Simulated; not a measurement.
# CH6SeSi2: single points with varied inputs

How do the results and run time of CH6SeSi2 respond when the settings are drawn wide?

Computed with an electronic-structure code, Gaussian basis. Level: the settings change from run to run.

## Step 1: The molecule

The structure was relaxed beforehand with PBE0-D4 in a triple-zeta def2 set.

10 atoms, charge 0, spin multiplicity 1.

Atoms are counted from 1 here; the program's logs count them from 0.

Bond lengths: Si1–C2 1.877 Å, Si1–H5 1.481 Å, Si1–H6 1.488 Å, Si1–H7 1.489 Å, C2–Si3 1.877 Å, C2–Se4 1.767 Å, Si3–H8 1.481 Å, Si3–H9 1.488 Å, Si3–H10 1.489 Å. Angles: C2–Si1–H5 110.7°, C2–Si1–H6 107.8°, C2–Si1–H7 109.2°, H5–Si1–H6 110.5°, H5–Si1–H7 110.7°, H6–Si1–H7 107.9°, Si1–C2–Si3 120.4°, Si1–C2–Se4 119.8°, Si3–C2–Se4 119.8°, C2–Si3–H8 110.7°, C2–Si3–H9 107.8°, C2–Si3–H10 109.2°, H8–Si3–H9 110.5°, H8–Si3–H10 110.7°, H9–Si3–H10 107.9°.

## Step 2: RPA/cc-pVDZ

Set apart from the defaults: coordinates scaled by 1.05.

File in.yaml:

```yaml
crystal:
  periodic: [false, false, false]
  atoms:
    - {symbol: Si, position_ang: [-0.466313, 1.432920, -0.837082]}
    - {symbol: C, position_ang: [-0.440485, -0.487133, -0.392897]}
    - {symbol: Si, position_ang: [0.712566, -1.161624, 1.056104]}
    - {symbol: Se, position_ang: [-1.509565, -1.666994, -1.345424]}
    - {symbol: H, position_ang: [-1.109172, 1.665369, -2.233862]}
    - {symbol: H, position_ang: [-1.285825, 2.168534, 0.271851]}
    - {symbol: H, position_ang: [0.995184, 1.988463, -0.802698]}
    - {symbol: H, position_ang: [0.282148, -2.594546, 1.479312]}
    - {symbol: H, position_ang: [2.185184, -1.164304, 0.533220]}
    - {symbol: H, position_ang: [0.636276, -0.180674, 2.271465]}
basis:
  gaussian: {orbitals: cc-pVDZ}
hamiltonian: {xc: {name: HF}}
correlation: {method: rpa}
```

Run with:

```sh
dft run in.yaml --threads 2 --pin off --events-out ev --progress --plain --max-ram 31744MiB --backend cpu
```

Log:

```text
Functional definition: HF
  name "HF"
  cite "Fock, Z. Phys. 61, 126 (1930) doi:10.1007/BF01340294"
  parent pbe
  exchange = exact_x
  correlation = 0
1081 factors; integrals over basis functions are off by at most 1.0e-3 eV
mean field evaluation 1: about -82148.6007 eV, gradient 1.7e1 eV
mean field evaluation 2: about -82148.6465 eV, gradient 1.7e1 eV
mean field evaluation 4: about -82150.2755 eV, gradient 5.1e0 eV
mean field evaluation 8: about -82150.3716 eV, gradient 1.6e-1 eV
mean field -82150.37187083 eV, -3018.9704827312 hartree, gradient 5.2e-6 eV, S^2 0.000000; 0 other end points of the search recorded, 0 dependent functions left out; unrestricted orbitals would lower it
mean field evaluation 16: about -82150.7353 eV, gradient 6.6e-1 eV
20 core orbitals not correlated: weight in the atoms' cores, before any rotation towards them, 1.000 or more for the frozen orbitals, at most 0.000 for the correlated occupied ones
reference -82150.37187083 eV, -3018.9704827312 hartree; 17, 17 occupied and 70, 70 virtual orbitals, 1081 factors
Total energy: -82165.92249070 eV, -3019.5419574705 hartree
```

Wall time 2.2 s (2 threads of AMD EPYC 7R13, shared host).

## Step 3: BHLYP/def2-TZVPP

This run has charge +1, multiplicity 2, atoms shaken by 0.03 Å.

File in.yaml:

```yaml
crystal:
  periodic: [false, false, false]
  atoms:
    - {symbol: Si, position_ang: [-0.453790, 1.298876, -0.804083]}
    - {symbol: C, position_ang: [-0.358644, -0.512438, -0.383836]}
    - {symbol: Si, position_ang: [0.711273, -1.112014, 1.011759]}
    - {symbol: Se, position_ang: [-1.461817, -1.573799, -1.299421]}
    - {symbol: H, position_ang: [-1.076841, 1.578324, -2.132973]}
    - {symbol: H, position_ang: [-1.183842, 2.014774, 0.238551]}
    - {symbol: H, position_ang: [0.980078, 1.933259, -0.745626]}
    - {symbol: H, position_ang: [0.270932, -2.508035, 1.443333]}
    - {symbol: H, position_ang: [2.094002, -1.134155, 0.551370]}
    - {symbol: H, position_ang: [0.595386, -0.166268, 2.215987]}
basis:
  gaussian: {orbitals: def2-TZVPP}
total_charge: 1
magnetization: {spin_polarized: true, initial_magnetization: 1}
hamiltonian: {xc: {name: BHLYP}}
output: {forces: true}
```

The command is unchanged.

Log, shortened:

```text
Functional definition: BHLYP
  name "BHLYP"
  cite "Becke, J. Chem. Phys. 98, 1372 (1993) doi:10.1063/1.464304"
  cite "Becke, Phys. Rev. A 38, 3098 (1988) doi:10.1103/PhysRevA.38.3098"
  cite "Lee, Yang & Parr, Phys. Rev. B 37, 785 (1988) doi:10.1103/PhysRevB.37.785"
[...]
1660 factors; their error is unknown
[...]
mean field -82229.87675038 eV, -3021.8922331641 hartree, gradient 8.8e-6 eV, S^2 0.785232; 2 other end points of the search recorded, 0 dependent functions left out
[...]
reference -82229.87696066 eV, -3021.8922408919 hartree; 37, 36 occupied and 210, 211 virtual orbitals, 1660 factors
Total energy: -82229.87696066 eV, -3021.8922408919 hartree
Atom 0 at    -0.453790     1.298876    -0.804083 Å, force     1.462071     2.864663    -0.839466 eV/Å
Atom 1 at    -0.358644    -0.512438    -0.383836 Å, force    -1.833674    -1.259782    -1.335494 eV/Å
Atom 2 at     0.711273    -1.112014     1.011759 Å, force     0.473702    -1.129643     2.677491 eV/Å
Atom 3 at    -1.461817    -1.573799    -1.299421 Å, force     1.164910     0.852765     0.896480 eV/Å
Atom 4 at    -1.076841     1.578324    -2.132973 Å, force     0.180801    -0.497732     0.455493 eV/Å
Atom 5 at    -1.183842     2.014774     0.238551 Å, force    -0.284995    -0.395067     0.279216 eV/Å
Atom 6 at     0.980078     1.933259    -0.745626 Å, force    -1.247004    -1.036703    -0.135601 eV/Å
Atom 7 at     0.270932    -2.508035     1.443333 Å, force     0.175020     0.964635    -0.497072 eV/Å
Atom 8 at     2.094002    -1.134155     0.551370 Å, force     0.054303     0.112109    -0.360770 eV/Å
Atom 9 at     0.595386    -0.166268     2.215987 Å, force    -0.145132    -0.475244    -1.140276 eV/Å
Dipole moment:     0.000803    -0.013904     0.001032 e Å
```

Run time: 22 s. Hardware: 2 threads of AMD EPYC 7R13, shared host; peak memory 1.1 GiB.

Largest force 3.324 eV/Å, ⟨S²⟩ 0.785.

## Step 4: BLYP/x2c-TZVPPall

Set apart from the defaults: density fitting with cc-pVTZ-jkfit, a grid of angular degree 11.

File in.yaml:

```yaml
crystal:
  periodic: [false, false, false]
  atoms:
    - {symbol: Si, position_ang: [-0.444108, 1.364686, -0.797220]}
    - {symbol: C, position_ang: [-0.419509, -0.463936, -0.374188]}
    - {symbol: Si, position_ang: [0.678635, -1.106309, 1.005813]}
    - {symbol: Se, position_ang: [-1.437681, -1.587614, -1.281356]}
    - {symbol: H, position_ang: [-1.056354, 1.586066, -2.127488]}
    - {symbol: H, position_ang: [-1.224595, 2.065270, 0.258906]}
    - {symbol: H, position_ang: [0.947795, 1.893774, -0.764474]}
    - {symbol: H, position_ang: [0.268713, -2.470997, 1.408869]}
    - {symbol: H, position_ang: [2.081128, -1.108861, 0.507828]}
    - {symbol: H, position_ang: [0.605978, -0.172071, 2.163300]}
basis:
  gaussian: {orbitals: x2c-TZVPPall, fitting: {mean_field: cc-pVTZ-jkfit}, final_grid: {core_spheres: 5, valence_spheres: 4, degree: 11}}
hamiltonian: {xc: {name: BLYP}}
output: {forces: true}
```

Launched as before.

Log, shortened:

```text
Functional definition: BLYP
  name "BLYP"
  cite "Becke, Phys. Rev. A 38, 3098 (1988) doi:10.1103/PhysRevA.38.3098"
  cite "Lee, Yang & Parr, Phys. Rev. B 37, 785 (1988) doi:10.1103/PhysRevB.37.785"
[...]
708 factors; integrals over basis functions are off by at most 9.9e-1 eV
[...]
mean field -83045.45651698 eV, -3051.8642367670 hartree, gradient 6.2e-5 eV, S^2 0.000000; 1 other end points of the search recorded, 0 dependent functions left out
[...]
reference -83045.45701500 eV, -3051.8642550686 hartree; 37, 37 occupied and 210, 210 virtual orbitals, 708 factors
Total energy: -83045.45701500 eV, -3051.8642550686 hartree
Relativity: scalar
Atom 0 at    -0.444108     1.364686    -0.797220 Å, force    -0.000568     0.282272    -0.065230 eV/Å
Atom 1 at    -0.419509    -0.463936    -0.374188 Å, force     0.426391     0.468081     0.378557 eV/Å
Atom 2 at     0.678635    -1.106309     1.005813 Å, force     0.168672    -0.092875     0.214994 eV/Å
Atom 3 at    -1.437681    -1.587614    -1.281356 Å, force    -0.694858    -0.768489    -0.621409 eV/Å
Atom 4 at    -1.056354     1.586066    -2.127488 Å, force    -0.009631     0.031203    -0.018893 eV/Å
Atom 5 at    -1.224595     2.065270     0.258906 Å, force    -0.011575     0.032196     0.037881 eV/Å
Atom 6 at     0.947795     1.893774    -0.764474 Å, force     0.061481     0.030477    -0.005758 eV/Å
Atom 7 at     0.268713    -2.470997     1.408869 Å, force     0.013276    -0.028087     0.025111 eV/Å
Atom 8 at     2.081128    -1.108861     0.507828 Å, force     0.049560     0.007787    -0.005524 eV/Å
Atom 9 at     0.605978    -0.172071     2.163300 Å, force    -0.002747     0.037436     0.060270 eV/Å
Dipole moment:     0.095008     0.104259     0.084389 e Å
```

Wall time 2.7 s (2 threads of AMD EPYC 7R13, shared host).

Largest force 1.208 eV/Å, dipole 0.79 D.

## Step 5: revPBE0/x2c-TZVPPall

Set apart from the defaults: charge +1, multiplicity 2, D4 dispersion.

Edit in.yaml of step 4 so:

```diff
@@ -14,4 +14,6 @@
 basis:
-  gaussian: {orbitals: x2c-TZVPPall, fitting: {mean_field: cc-pVTZ-jkfit}, final_grid: {core_spheres: 5, valence_spheres: 4, degree: 11}}
-hamiltonian: {xc: {name: BLYP}}
+  gaussian: {orbitals: x2c-TZVPPall}
+total_charge: 1
+magnetization: {spin_polarized: true, initial_magnetization: 1}
+hamiltonian: {xc: {name: revPBE0}, dispersion: d4}
 output: {forces: true}
```

The command is unchanged.

Log, shortened:

```text
Functional definition: revPBE0
  name "revPBE0"
  cite "Zhang & Yang, Phys. Rev. Lett. 80, 890 (1998) doi:10.1103/PhysRevLett.80.890"
  cite "Adamo & Barone, J. Chem. Phys. 110, 6158 (1999) doi:10.1063/1.478522"
  cite "Perdew, Burke & Ernzerhof, Phys. Rev. Lett. 77, 3865 (1996) doi:10.1103/PhysRevLett.77.3865"
[...]
1558 factors; their error is unknown
[...]
mean field -83028.18124208 eV, -3051.2293821239 hartree, gradient 6.2e-5 eV, S^2 0.770993; 2 other end points of the search recorded, 0 dependent functions left out
[...]
reference -83028.18128831 eV, -3051.2293838230 hartree; 37, 36 occupied and 210, 211 virtual orbitals, 1558 factors
Total energy: -83028.76911119 eV, -3051.2509859152 hartree
Relativity: scalar
Atom 0 at    -0.444108     1.364686    -0.797220 Å, force     0.074487     1.589841    -0.390523 eV/Å
Atom 1 at    -0.419509    -0.463936    -0.374188 Å, force    -1.012604    -1.114777    -0.902125 eV/Å
Atom 2 at     0.678635    -1.106309     1.005813 Å, force     0.906841    -0.505281     1.263479 eV/Å
Atom 3 at    -1.437681    -1.587614    -1.281356 Å, force     0.682292     0.750744     0.607401 eV/Å
Atom 4 at    -1.056354     1.586066    -2.127488 Å, force    -0.027787    -0.222261     0.043749 eV/Å
Atom 5 at    -1.224595     2.065270     0.258906 Å, force    -0.039348    -0.345030     0.068021 eV/Å
Atom 6 at     0.947795     1.893774    -0.764474 Å, force    -0.027009    -0.358903     0.038555 eV/Å
Atom 7 at     0.268713    -2.470997     1.408869 Å, force    -0.128744     0.047800    -0.180633 eV/Å
Atom 8 at     2.081128    -1.108861     0.507828 Å, force    -0.197346     0.081432    -0.282291 eV/Å
Atom 9 at     0.605978    -0.172071     2.163300 Å, force    -0.230783     0.076435    -0.265633 eV/Å
Dipole moment:     0.035545     0.039173     0.031771 e Å
```

It took 17 s on 2 threads of AMD EPYC 7R13, shared host; peak memory 1 GiB.

Largest force 1.756 eV/Å, ⟨S²⟩ 0.771.

## Step 6: PBE-QIDH/6-31G

Set apart from the defaults: atoms shaken by 0.08 Å.

File in.yaml:

```yaml
crystal:
  periodic: [false, false, false]
  atoms:
    - {symbol: Si, position_ang: [-0.470186, 1.243191, -0.850211]}
    - {symbol: C, position_ang: [-0.497889, -0.386223, -0.314920]}
    - {symbol: Si, position_ang: [0.619531, -1.094790, 0.943021]}
    - {symbol: Se, position_ang: [-1.358564, -1.601639, -1.204697]}
    - {symbol: H, position_ang: [-1.030425, 1.646730, -2.276572]}
    - {symbol: H, position_ang: [-1.230361, 2.179778, 0.334807]}
    - {symbol: H, position_ang: [0.916667, 1.925634, -0.796056]}
    - {symbol: H, position_ang: [0.131771, -2.482475, 1.528477]}
    - {symbol: H, position_ang: [1.882615, -1.107837, 0.629970]}
    - {symbol: H, position_ang: [0.603913, -0.192469, 2.122433]}
basis:
  gaussian: {orbitals: 6-31G}
hamiltonian: {xc: {name: PBE-QIDH}}
output: {forces: true}
```

Launched as before.

Log, shortened:

```text
Functional definition: PBE-QIDH
  name "PBE-QIDH"
  cite "Brémond, Sancho-García, Pérez-Jiménez & Adamo, J. Chem. Phys. 141, 031101 (2014) doi:10.1063/1.4890314"
  cite "Perdew, Burke & Ernzerhof, Phys. Rev. Lett. 77, 3865 (1996) doi:10.1103/PhysRevLett.77.3865"
[...]
849 factors; integrals over basis functions are off by at most 2.8e-4 eV
[...]
mean field -82186.88426525 eV, -3020.3122884769 hartree, gradient 6.3e-6 eV, S^2 0.000000; 0 other end points of the search recorded, 0 dependent functions left out; unrestricted orbitals would lower it
20 core orbitals not correlated: weight in the atoms' cores, before any rotation towards them, 1.000 or more for the frozen orbitals, at most 0.000 for the correlated occupied ones
reference -82186.88427709 eV, -3020.3122889120 hartree; 17, 17 occupied and 39, 39 virtual orbitals, 849 factors
[...]
Atom 0 at    -0.470186     1.243191    -0.850211 Å, force    -0.530686     7.226304    -0.408311 eV/Å
Atom 1 at    -0.497889    -0.386223    -0.314920 Å, force     0.829264    -2.925770     0.502978 eV/Å
Atom 2 at     0.619531    -1.094790     0.943021 Å, force    -4.382574    -0.983517     4.139208 eV/Å
Atom 3 at    -1.358564    -1.601639    -1.204697 Å, force    -1.937892    -1.902611    -1.642319 eV/Å
Atom 4 at    -1.030425     1.646730    -2.276572 Å, force     0.254200    -0.700463     1.252315 eV/Å
Atom 5 at    -1.230361     2.179778     0.334807 Å, force     0.700443    -1.194596    -1.551500 eV/Å
Atom 6 at     0.916667     1.925634    -0.796056 Å, force    -0.399051    -0.638465    -0.031213 eV/Å
Atom 7 at     0.131771    -2.482475     1.528477 Å, force     0.377973     1.091993    -0.816425 eV/Å
Atom 8 at     1.882615    -1.107837     0.629970 Å, force     5.172386    -0.277317    -1.817418 eV/Å
Atom 9 at     0.603913    -0.192469     2.122433 Å, force    -0.084062     0.304443     0.372685 eV/Å
Dipole moment:     0.196024    -0.067460    -0.060373 e Å
```

Run time: 4.5 s. Hardware: 2 threads of AMD EPYC 7R13, shared host.

Largest force 7.257 eV/Å, dipole 1.04 D.

(Continued in part 2 of 2.)
